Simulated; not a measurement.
Fe2Pt:

```xyz
3
Lattice="2.6176 0.0000 0.0000 -1.3088 2.2669 0.0000 0.0000 0.0000 6.2769" Properties=species:S:1:pos:R:3 pbc="T T T"
Pt    0.0000    0.0000    0.0000
Fe    1.3088    0.7556    2.2312
Fe    0.0000    1.5113    4.0457
```

The cell comes from a database or a generator and needn't be the stable form of this composition.

```yaml
Program: an electronic-structure code
Task: single point
Functional: PBE
Potentials_or_basis: built-in PAW
Cutoff: "420 eV (not typed: the program's choice for these potentials)"
k_mesh: 12 × 12 × 5
Occupations: fermi-dirac, width 0.05 eV
Spin: collinear spin, ferromagnetic start
Starting_moments: "[0.0, 3.0, 3.0] μB"
```

On this cell: pressure 21.5 GPa; largest force 0.809 eV/Å; net moment 5.49 μB per cell; site moments Pt +0.24; Fe +2.61 μB; band gap on the k mesh none (metal or under the smearing width).

The same run follows on a disturbed copy (atoms moved at random, drawn with an rms of 0.05 Å):

```
Pt Fe
1.0
     2.61760    0.00000    0.00000
    -1.30880    2.26691    0.00000
     0.00000    0.00000    6.27685
Pt Fe
1 2
Cartesian
  -0.0233 0.0280 -0.0688
  1.3610 0.8035 2.2229
  0.0228 1.4804 4.1208
```

**Question.** What changes?

**Answer.** The energy (extrapolated to zero smearing) moves by -2.8 meV/atom; pressure 22.2 GPa; largest force 1.178 eV/Å; net moment 5.60 μB per cell; site moments Pt +0.27; Fe +2.68, +2.64 μB; band gap on the k mesh none (metal or under the smearing width).

Forces on the atoms (eV/Å):
```
Pt   0.147 -0.084  1.166
Fe   0.004  0.265 -1.065
Fe  -0.151 -0.181 -0.100
```

Stress tensor (GPa, compression positive):
```
24.13  0.28 -0.57
 0.28 23.85 -3.55
-0.57 -3.55 18.72
```

Caveats: so large a pressure means that the cell lies far from this level's equilibrium, or that cutoff or potentials fall short (some runs).

Of two timed runs behind this (PBE single point; inputs of 3 atoms), the shorter needed 83 s of wall time and the longer 6.3 min, on 2 threads of Intel Xeon at 2.5 GHz (Skylake/Cascade Lake). Launch command: `dft run input.yaml --threads 2 --pin off --max-ram 5120MiB --backend cpu --events-out ev --progress --plain --runs-dir out`. The hosts were shared with other jobs. The program was a development build.
